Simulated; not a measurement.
# An interface of Al on GaAs, part 2 of 2

Aim: for GaAs, build the interface, and read its line-up and energy.

DFT PBE, scalar-relativistic, plane waves, PAW. The steps go on from the part before.

## 4. The substrate alone at its places in the stack

Input file input.yaml:

```yaml
crystal:
  lattice:
    - [4.0626003623, 0.0, 0.0]
    - [0.0, 5.7453845309, 0.0]
    - [0.0, 0.0, 28.803816788]
  atoms:
    - { symbol: Ga, position: [0.5063218848, 0.5217113157, 0.2725870729] }
    - { symbol: As, position: [0.006341257, 0.7276369527, 0.2470219752] }
    - { symbol: Ga, position: [0.0063742786, -0.0522852721, 0.3218992561] }
    - { symbol: As, position: [0.5063728729, 0.1974938191, 0.3284450179] }
    - { symbol: Ga, position: [0.5061377004, 0.4493897766, 0.3999741619] }
    - { symbol: As, position: [0.0061776761, 0.6995528522, 0.3939309357] }
    - { symbol: Ga, position: [0.0073972288, -0.0650842587, 0.465781119] }
    - { symbol: As, position: [0.5076120256, 0.2223612321, 0.473812919] }
basis:
  ecutwfc: 420
kpoints:
  mp_grid: { grid: [9, 6, 1] }
hamiltonian:
  xc: pbe
scf:
  occupations: { method: gaussian, width: 0.1 }
output:
  forces: true
  stress: true
  eigenvalues: true
efield:
  axis: 3
  dipole_correction: true
  ramp_width: 0.04
```

Command:

```sh
> dft run input.yaml --threads 4 --pin off --max-ram 10240MiB --backend cpu --events-out ev --progress --plain --runs-dir out
```

Log:

```text
Warning: RAYON_NUM_THREADS=4 ignored (pool sized by the plan → 4); use --threads N
Engine: dft, x86_64-unknown-linux-gnu
Pseudopotentials: kind: paw
Pseudopotential: Ga, paw, valence charge 13, recommended cutoff 420 eV (normal), Ga.paw
Pseudopotential: As, paw, valence charge 15, recommended cutoff 420 eV (normal), As.paw
Functional definition: PBE
  parameter kappa = 0.804
  parameter beta = 0.06672455060314922
  exchange = pbe_x(kappa = kappa, mu = beta*pi^2/3)
  correlation = pbe_c(beta = beta)
Crystal: 8 atoms, lattice volume = 672.316 Å³
Basis set: ecut = 420 eV, 13143 PW (Γ), exchange–correlation on 60×80×400 points (8 copies of the dense FFT grid, shifted against one another)
Bands: 68, of which v1, the nominal top of the filled ones, is band 56 counted from 1 (55 counted from 0)
Symmetry: 1 space group operations
Space group: P1 (ITA 1), of the structure as read, at distance tolerance 8.8e-5 Å
k-points: 28 of 54 (time reversal used)
Non-local potential: Ga, projectors of the file, l = 0: 2, l = 1: 2, l = 2: 3, l = 3: 1
Non-local potential: As, projectors of the file, l = 0: 2, l = 1: 2, l = 2: 3, l = 3: 1
PAW form: soft (Blöchl's): semilocal exchange-correlation on the pseudo side does not see the compensation charge
PAW one-centre angular grid: Ga, 590 points (default); XC on 64 Gauss nodes
PAW one-centre angular grid: As, 590 points (default); XC on 64 Gauss nodes
Initial density: superposition of atomic densities (neutral atoms: chi_scale 0, normalization atom), corrected by the library's trained network
Initial wavefunctions: pseudopotential atomic-orbital guess
Functional: x = pbe(κ = 0.804, μ = 0.2195149727645171), c = pbe(β = 0.06672455060314922)
SCF iter   1: F=—  HF=-34557.120811 eV  |F-HF|=—  |Δ(HF+E_count)|=         —  Δρ=1.60e-3  dr2=4.28e-2  ethr=1.77e-3  p=-0.023 e·Å  D=-6.31e-3 V/Å  ΔV_dip=0.18 eV  dr2_dipole=1.03e-3  V_vac-E_F(+/−)=4.67/4.49 eV  ⟨swp⟩=6.8  Hψ=7396  notcnv=0  defer=14
efield: sawtooth ramp at fractional position 0.8404 (placed from the atoms, in the widest stretch of the axis that holds none; the zero of the levels goes with the place), width 0.0400; the density the first Hamiltonian is built on has a dipole p = -0.023 e·Å; the dipole correction subtracts the counter field D = -6.31e-3 V/Å, which shifts the + side's vacuum level by +0.18 eV against the − side's; the planar-averaged density in the ramp window peaks in size at 1.7e-6 e/Å³
preconditioner: auto → Resta (q_TF=auto, 2.024 Å⁻¹)  ε∞=1.8  [insulator: Δε(μ)=0.315 eV  Ē_g=13.845 eV  σ=0.100 eV  W_gap=0.97  n_scr=98 (ndim 8)  ℏωp=12.2 eV  f_vac=0.675  D(μ)=0.04/eV (n_scr^D=0)  ε∞_Penn≈1.8  vacuum switching on, ρ_ref=1.4e-2 e/Å³]
SCF iter   2: F=—  HF=-34557.113484 eV  |F-HF|=—  |Δ(HF+E_count)|=   7.33e-3  Δρ=9.06e-4  dr2=2.31e-2  ethr=3.82e-5  p=0.003 e·Å  D=7.09e-4 V/Å  ΔV_dip=-0.02 eV  dr2_dipole=4.61e-3  V_vac-E_F(+/−)=4.59/4.61 eV  ⟨swp⟩=2.0  Hψ=3253  notcnv=0  defer=99
SCF iter   3: F=—  HF=-34557.114431 eV  |F-HF|=—  |Δ(HF+E_count)|=   9.47e-4  Δρ=6.36e-4  dr2=3.62e-2  ethr=2.06e-5  p=-0.035 e·Å  D=-9.41e-3 V/Å  ΔV_dip=0.27 eV  dr2_dipole=1.25e-2  V_vac-E_F(+/−)=4.63/4.36 eV  ⟨swp⟩=2.0  Hψ=2138  notcnv=0  defer=99
SCF iter   4: F=—  HF=-34557.111384 eV  |F-HF|=—  |Δ(HF+E_count)|=   3.05e-3  Δρ=3.54e-4  dr2=3.15e-3  ethr=2.06e-5  p=-0.007 e·Å  D=-1.84e-3 V/Å  ΔV_dip=0.05 eV  dr2_dipole=5.24e-4  V_vac-E_F(+/−)=4.56/4.51 eV  ⟨swp⟩=2.0  Hψ=1921  notcnv=0  defer=99
SCF iter   5: F=—  HF=-34557.111478 eV  |F-HF|=—  |Δ(HF+E_count)|=   9.44e-5  Δρ=1.70e-4  dr2=2.55e-4  ethr=2.81e-6  p=-0.010 e·Å  D=-2.71e-3 V/Å  ΔV_dip=0.08 eV  dr2_dipole=8.57e-6  V_vac-E_F(+/−)=4.57/4.49 eV  ⟨swp⟩=2.0  Hψ=2065  notcnv=0  defer=102
SCF iter   6: F=—  HF=-34557.111600 eV  |F-HF|=—  |Δ(HF+E_count)|=   1.21e-4  Δρ=7.60e-5  dr2=4.39e-5  ethr=2.28e-7  p=-0.010 e·Å  D=-2.76e-3 V/Å  ΔV_dip=0.08 eV  dr2_dipole=6.19e-7  V_vac-E_F(+/−)=4.56/4.48 eV  ⟨swp⟩=2.0  Hψ=2080  notcnv=0  defer=102
SCF iter   7: F=—  HF=-34557.111609 eV  |F-HF|=—  |Δ(HF+E_count)|=   9.26e-6  Δρ=2.10e-5  dr2=2.70e-6  ethr=3.92e-8  p=-0.010 e·Å  D=-2.76e-3 V/Å  ΔV_dip=0.08 eV  dr2_dipole=4.31e-10  V_vac-E_F(+/−)=4.56/4.48 eV  ⟨swp⟩=3.0  Hψ=2988  notcnv=0  defer=132
SCF iter   8: F=—  HF=-34557.111612 eV  |F-HF|=—  |Δ(HF+E_count)|=   3.07e-6  Δρ=7.43e-6  dr2=3.35e-7  ethr=2.41e-9  p=-0.010 e·Å  D=-2.76e-3 V/Å  ΔV_dip=0.08 eV  dr2_dipole=1.19e-9  V_vac-E_F(+/−)=4.56/4.48 eV  ⟨swp⟩=2.0  Hψ=3309  notcnv=0  defer=132
SCF iter   9: F=-34557.111612 eV  HF=-34557.111612 eV  |F-HF|=7.78e-8  |Δ(HF+E_count)|=   4.35e-7  Δρ=2.86e-6  dr2=4.93e-8  ethr=8.93e-11  p=-0.010 e·Å  D=-2.77e-3 V/Å  ΔV_dip=0.08 eV  dr2_dipole=2.41e-10  V_vac-E_F(+/−)=4.56/4.48 eV  ⟨swp⟩=16.1  Hψ=9355  notcnv=0
SCF 1 converged in 9 iterations: F = -34557.111612 eV  dr2 = 4.93e-8
SCF converged after 9 iterations
Free energy (F): -34557.111612 eV
Harris-Foulkes:  -34557.111612 eV  (|F-HF|=7.78e-8)
Internal energy: -34557.111124 eV  (E = F + TS)
E sigma→0 (E₀):  -34557.111368 eV
Entropy (-TS):   -0.000488 eV (-0.061 meV/atom)
Fermi energy:    -1.025145 eV
Dipole field:    D = -0.002777 V/Å  (p = -0.010318 e·Å, saw-weighted, corrected)
Work function:   Φ+ = 4.5569 eV   Φ− = 4.4769 eV
Levels:          The Fermi level and band energies are counted from a zero that moves with the ramp; work functions are not
--- Per-component energies (eV) ---
  E_band       = -2288.825431
  E_kinetic    = 866.177999
  E_local      = -138308.511121  (includes V_loc(G=0)·N_el)
  E_nonlocal   = -986.610413
  E_hartree    = 68696.421612
  E_xc         = -588.358275
  E_vxc        = -541.816110  (∫ρ·V_xc dr)
  E_paw        = -15292.479898  (= ΣΔE_a)
  E_vpaw       = -710.928795  (= ΣTr[D̂ρ^β])
  E_aug_tail   = -0.000427  (compensation charges beyond the density's cutoff)
  E_efield     = 0.000014  (sawtooth field / dipole correction)
  E_vefield    = 0.021189  (∫n·V_field dr)
  E_ewald      = 51056.249386
  E_smearing   = -0.000488  (= −TS)
  E_closure    = 0.000000  (closes the sum)
  Σ components = -34557.111612   (vs F -34557.111612, Δ=0.00e0)
--- Forces (eV/Å), atoms counted from 1 ---
  atom   1  Ga     0.00046409    -0.18366142    -0.03761116
  atom   2  As    -0.00040423     0.00380928     0.14550305
  atom   3  Ga     0.00030416     0.30351776    -0.18935343
  atom   4  As    -0.00001548     0.02050187    -0.15374590
  atom   5  Ga     0.00161168    -0.54457531    -0.13511130
  atom   6  As     0.00318602    -0.47520545     0.46831981
  atom   7  Ga     0.00228295     1.91116715    -0.83974415
  atom   8  As    -0.00742883    -1.03546509     0.74166659
  max |Σ_I F_I| component: 8.88e-5 eV/Å
--- Stress (GPa, compression-positive) ---
       -0.703369      -0.002177      -0.003003
       -0.002177      -0.734187       0.342053
       -0.003003       0.342053       0.034349
  P = ⅓ Tr σ = -0.4677 GPa (-4.677 kbar)
--- Band table (eV; the first three rows and the last of 28) ---
  k-point 0: bands = ["-36.5426", "-36.5320", "-36.5319", "-36.5129", "-36.5071", "-36.4358", "-36.4310", "-36.4209", "-36.4109", "-36.4056", "-36.2244", "-36.2144", "-36.1900", "-36.1743", "-36.1680", "-35.9607", "-35.9567", "-35.9019", "-35.8780", "-35.8644", "-16.2810", "-16.1988", "-16.1654", "-16.1646", "-16.1491", "-16.1332", "-16.1081", "-16.1051", "-16.0860", "-16.0680", "-16.0667", "-16.0332", "-16.0224", "-16.0042", "-15.9801", "-15.9489", "-15.9173", "-15.8952", "-15.8639", "-15.8562", "-13.3443", "-12.3359", "-11.5307", "-11.1451", "-7.6285", "-6.7082", "-5.7346", "-4.3529", "-4.0584", "-3.6385", "-3.5251", "-2.6378", "-2.3053", "-1.9150", "-1.7146", "-1.1497", "-0.8820", "0.1955", "0.3756", "1.0340", "1.4650", "1.9891", "2.3302", "2.8181", "2.8897", "3.1711", "3.4288", "3.4736"]
  k-point 1: bands = ["-36.5426", "-36.5320", "-36.5319", "-36.5129", "-36.5071", "-36.4358", "-36.4310", "-36.4209", "-36.4109", "-36.4056", "-36.2244", "-36.2144", "-36.1900", "-36.1743", "-36.1680", "-35.9607", "-35.9567", "-35.9019", "-35.8780", "-35.8644", "-16.2825", "-16.1997", "-16.1654", "-16.1629", "-16.1479", "-16.1320", "-16.1076", "-16.1038", "-16.0860", "-16.0696", "-16.0694", "-16.0325", "-16.0225", "-16.0036", "-15.9800", "-15.9504", "-15.9181", "-15.8955", "-15.8637", "-15.8561", "-13.2530", "-12.2963", "-11.6524", "-11.2556", "-7.4207", "-6.8645", "-5.8292", "-4.3410", "-4.0285", "-3.4535", "-3.4280", "-2.5970", "-2.3326", "-1.8251", "-1.7798", "-1.2862", "-0.7094", "0.2023", "0.2900", "0.8737", "1.4773", "1.8185", "2.2940", "2.9163", "3.0525", "3.3653", "3.4187", "3.7197"]
  k-point 2: bands = ["-36.5426", "-36.5320", "-36.5319", "-36.5129", "-36.5071", "-36.4358", "-36.4310", "-36.4209", "-36.4109", "-36.4056", "-36.2244", "-36.2144", "-36.1900", "-36.1743", "-36.1680", "-35.9607", "-35.9567", "-35.9019", "-35.8780", "-35.8644", "-16.2855", "-16.2012", "-16.1652", "-16.1609", "-16.1444", "-16.1285", "-16.1068", "-16.1008", "-16.0862", "-16.0762", "-16.0726", "-16.0313", "-16.0228", "-16.0026", "-15.9798", "-15.9533", "-15.9198", "-15.8960", "-15.8635", "-15.8559", "-12.9907", "-12.2436", "-11.9930", "-11.4034", "-7.2325", "-6.8366", "-6.0022", "-4.8714", "-3.4268", "-3.1491", "-3.0632", "-2.5090", "-2.2239", "-2.1850", "-1.7367", "-1.4833", "-0.7214", "0.0238", "0.3383", "0.9194", "1.3480", "2.0043", "2.2107", "2.7268", "3.4433", "3.4555", "3.6505", "3.6535"]
  k-point 27: bands = ["-36.5421", "-36.5322", "-36.5319", "-36.5132", "-36.5065", "-36.4355", "-36.4313", "-36.4208", "-36.4101", "-36.4059", "-36.2234", "-36.2146", "-36.1904", "-36.1743", "-36.1677", "-35.9601", "-35.9570", "-35.9019", "-35.8783", "-35.8640", "-16.2653", "-16.1956", "-16.1864", "-16.1595", "-16.1559", "-16.1366", "-16.1263", "-16.1029", "-16.0914", "-16.0652", "-16.0520", "-16.0363", "-16.0228", "-16.0027", "-15.9910", "-15.9278", "-15.9197", "-15.9072", "-15.8733", "-15.8462", "-12.1132", "-11.7540", "-11.3227", "-10.8465", "-7.5088", "-7.3238", "-7.1510", "-6.5714", "-4.4226", "-4.0254", "-3.8148", "-3.5842", "-3.1473", "-3.0230", "-2.5031", "-1.7976", "-0.6502", "-0.1115", "0.7723", "1.1131", "1.4862", "1.5983", "2.2149", "2.7967", "3.4409", "3.9539", "4.4155", "4.6501"]
```

It took 32 s on 4 threads of Intel Xeon at 2.70GHz, shared host; peak memory 1.7 GiB.

From the log: gap on the mesh 0.27 eV (a mesh can miss band crossings, so it may be none); dipole along +c -0.010 e·Å per cell.

## 5. The film alone at its places in the stack

Input file input.yaml:

```yaml
crystal:
  lattice:
    - [4.0626003623, 0.0, 0.0]
    - [0.0, 5.7453845309, 0.0]
    - [0.0, 0.0, 28.803816788]
  atoms:
    - { symbol: Al, position: [0.0117810674, 0.7667358658, 0.5485562632] }
    - { symbol: Al, position: [0.0128553412, 0.2817004578, 0.5404851892] }
    - { symbol: Al, position: [0.5118786106, 0.0344155601, 0.594222225] }
    - { symbol: Al, position: [0.511993027, 0.5263690186, 0.5948428195] }
    - { symbol: Al, position: [0.011494152, 0.2810533914, 0.6438922234] }
    - { symbol: Al, position: [0.011468941, 0.7801644635, 0.6444166489] }
    - { symbol: Al, position: [0.5111692643, 0.5311464556, 0.6952237663] }
    - { symbol: Al, position: [0.5111850112, 0.0334292306, 0.6942929031] }
    - { symbol: Al, position: [0.0110530332, 0.7817969816, 0.7410978276] }
    - { symbol: Al, position: [0.0111042504, 0.2824361384, 0.7407862588] }
basis:
  ecutwfc: 420
kpoints:
  mp_grid: { grid: [9, 6, 1] }
hamiltonian:
  xc: pbe
scf:
  occupations: { method: gaussian, width: 0.1 }
output:
  forces: true
  stress: true
  eigenvalues: true
  write_density: true
  write_potential: true
  elf: true
  volumetric_format: npy
efield:
  axis: 3
  dipole_correction: true
  ramp_width: 0.04
```

Command:

```sh
> dft run input.yaml --threads 4 --pin off --max-ram 10240MiB --backend cpu --events-out ev --progress --plain --runs-dir out
```

Log:

```text
[... 29 lines left out ...]
SCF 1 converged in 6 iterations: F = -5372.152674 eV  dr2 = 6.62e-8
WARN: The input density's exchange-correlation potential varies sharply where the density is thin. Do not read a vacuum level from v_tot or v_xc, or from such a field of the output density. On a cell that repeats whose density bears no net charge and no dipole along the vacuum's axis use v_es (v_loc + v_h of the components); under efield.dipole_correction with no amplitude use v_es + v_field, which holds any external_charges[].barrier, or the levels of the report's work_function block, which leave it out; under a non-zero efield.amplitude the vacuum is tilted and has no level; on a cell that repeats and bears such a dipole with no correction it is tilted too, and efield.dipole_correction with no amplitude gives each side of its ramp a level where efield: is served; in a cell that repeats whose density bears a net charge (total_charge, or a fill off its count) it is curved and has none; of a slab under crystal.periodic whose density bears no net charge use v_es, which has a level on each side, short of where the two are joined; of another it falls or rises all the way out and has none; of a slab beside external_charges read slab_vacuum_level instead, which it has where they leave it neutral. The grid or the basis barely resolves most such structure, and the values can differ between equally converged runs; as a rule a tighter scf.convergence.dr2_threshold does not remove it. Where the density itself ripples (under the LDA too) a higher basis.ecutwfc lessens it. The files hold the spikes' plane waves up to the density's cutoff. Files: v_tot and the like, and their columns of v_z.tsv (output.write_potential); v_xc and the like, and their columns of v_comp_z.tsv (output.write_potential_components); where files of the output density stand in their place, no point of their own thin density is over the threshold below, and this is of outcome.potential() and, of a run that writes arrays (npy), the arrays of these names. Measured: with its Gaussian average of σ = 0.25 Å subtracted twice, the exchange-correlation potential is over 0.1 eV at 30 of the grid points where the equally averaged density (valence and model cores) is under 1e-3 e/Å³, and 0.167 eV at the most among them, at an averaged density of 6.6e-7 e/Å³. See output.write_potential in the manual, Limitations
SCF converged after 6 iterations
Free energy (F): -5372.152674 eV
Harris-Foulkes:  -5372.152674 eV  (|F-HF|=7.47e-8)
Internal energy: -5372.129473 eV  (E = F + TS)
E sigma→0 (E₀):  -5372.141074 eV
Entropy (-TS):   -0.023201 eV (-2.320 meV/atom)
Fermi energy:    -0.992961 eV
Dipole field:    D = -0.000519 V/Å  (p = -0.001928 e·Å, saw-weighted, corrected)
Work function:   Φ+ = 3.9833 eV   Φ− = 3.9683 eV
Levels:          The Fermi level and band energies are counted from a zero that moves with the ramp; work functions are not
--- Per-component energies (eV) ---
  E_band       = -151.461222
  E_kinetic    = 212.854023
  E_local      = -9295.643703  (includes V_loc(G=0)·N_el)
  E_nonlocal   = 105.151291
  E_hartree    = 4570.167284
  E_xc         = -388.708582
  E_vxc        = -277.907346  (∫ρ·V_xc dr)
  E_paw        = -4672.868383  (= ΣΔE_a)
  E_vpaw       = -36.252851  (= ΣTr[D̂ρ^β])
  E_aug_tail   = -0.000021  (compensation charges beyond the density's cutoff)
  E_efield     = 0.000001  (sawtooth field / dipole correction)
  E_vefield    = 0.001342  (∫n·V_field dr)
  E_ewald      = 4096.918618
  E_smearing   = -0.023201  (= −TS)
  E_closure    = 0.000000  (closes the sum)
  Σ components = -5372.152674   (vs F -5372.152674, Δ=0.00e0)
--- Forces (eV/Å), atoms counted from 1 ---
  atom   1  Al     0.00189808     0.29232389    -0.02036490
  atom   2  Al    -0.00801450    -0.20862302     0.58771277
  atom   3  Al    -0.00072952    -0.03256470    -0.13068719
  atom   4  Al    -0.00339372    -0.04779105    -0.03946961
  atom   5  Al     0.00126129    -0.02145719    -0.18500247
  atom   6  Al     0.00163703     0.03823589     0.01467181
  atom   7  Al     0.00140818     0.04260346    -0.08024323
  atom   8  Al     0.00159349    -0.06934976    -0.01575846
  atom   9  Al     0.00261235     0.02704583    -0.09594356
  atom  10  Al     0.00172915    -0.02042892    -0.03482974
  max |Σ_I F_I| component: 8.54e-5 eV/Å
--- Stress (GPa, compression-positive) ---
       -0.858336       0.000076       0.009784
        0.000076      -0.767942      -0.020397
        0.009784      -0.020397      -0.467017
  P = ⅓ Tr σ = -0.6978 GPa (-6.978 kbar)
--- Band table (eV; the first three rows and the last of 28) ---
  k-point 0: bands = ["-11.4756", "-9.7643", "-7.1902", "-7.1408", "-7.0046", "-5.6307", "-5.1626", "-4.3911", "-3.3880", "-3.1462", "-2.5067", "-2.0353", "-1.7964", "-1.6971", "-0.4472", "-0.2407", "0.3766", "0.6461", "0.7469", "0.8243", "1.0345", "2.1077", "2.1149", "2.2028", "2.3574"]
  k-point 1: bands = ["-11.3516", "-9.6419", "-8.4062", "-7.0608", "-6.7253", "-5.5354", "-4.3060", "-4.1308", "-3.8542", "-3.2742", "-1.9254", "-1.6837", "-1.6137", "-1.3305", "-1.2676", "-0.5334", "-0.1381", "0.8747", "0.9928", "1.0562", "1.0719", "1.3631", "1.5409", "2.2082", "2.4250"]
  k-point 2: bands = ["-10.9803", "-9.5095", "-9.2667", "-7.8068", "-6.6935", "-5.2526", "-3.9215", "-3.7475", "-2.9327", "-2.6930", "-1.8351", "-1.5928", "-1.5714", "-1.3325", "-1.2505", "-0.0644", "0.0171", "0.0313", "0.1998", "0.5933", "0.7050", "1.2222", "1.3581", "1.6414", "2.4525"]
  k-point 27: bands = ["-9.6152", "-8.6172", "-8.0011", "-6.8381", "-6.7024", "-5.7309", "-5.5573", "-5.1140", "-4.0983", "-4.0020", "-3.8545", "-3.0051", "-2.8918", "-2.6696", "-2.2691", "-1.2500", "-1.0313", "-0.7264", "-0.2160", "-0.0472", "0.2243", "1.5189", "2.0374", "2.2739", "2.5668"]
```

Run time: 17 s. Hardware: 4 threads of Intel Xeon at 2.70GHz, shared host; peak memory 1.1 GiB.

Read from this run: work function 3.98 eV.

## 6. What the interface gives

```csv
quantity,value
distance across the interface,1.92 Å
slope of the mean potential in base and film,"+0.291, +0.049 eV/Å"
"excess energy, interface and two free faces",2.29 J/m²
"work of separation, rigid parts",1.28 J/m²
```

## 7. Results

The summary covers parts 1 to 2.

| quantity | value |
| --- | --- |
| excess energy, interface and two free faces (shift (0.5, 0.5)) | 2.29 J/m² |
| work of separation, rigid parts (shift (0.5, 0.5)) | 1.28 J/m² |

**Reading.** The running mean of the potential is not flat in the middle of the layers, so no offset or barrier is read from so thin a stack. Against the base's bulk and the strained film's bulk the cell costs 2.29 J/m² for the interface and two free faces. Pulling the frozen parts apart takes 1.28 J/m². A small gap on a finite set of k points may hide a crossing between them.
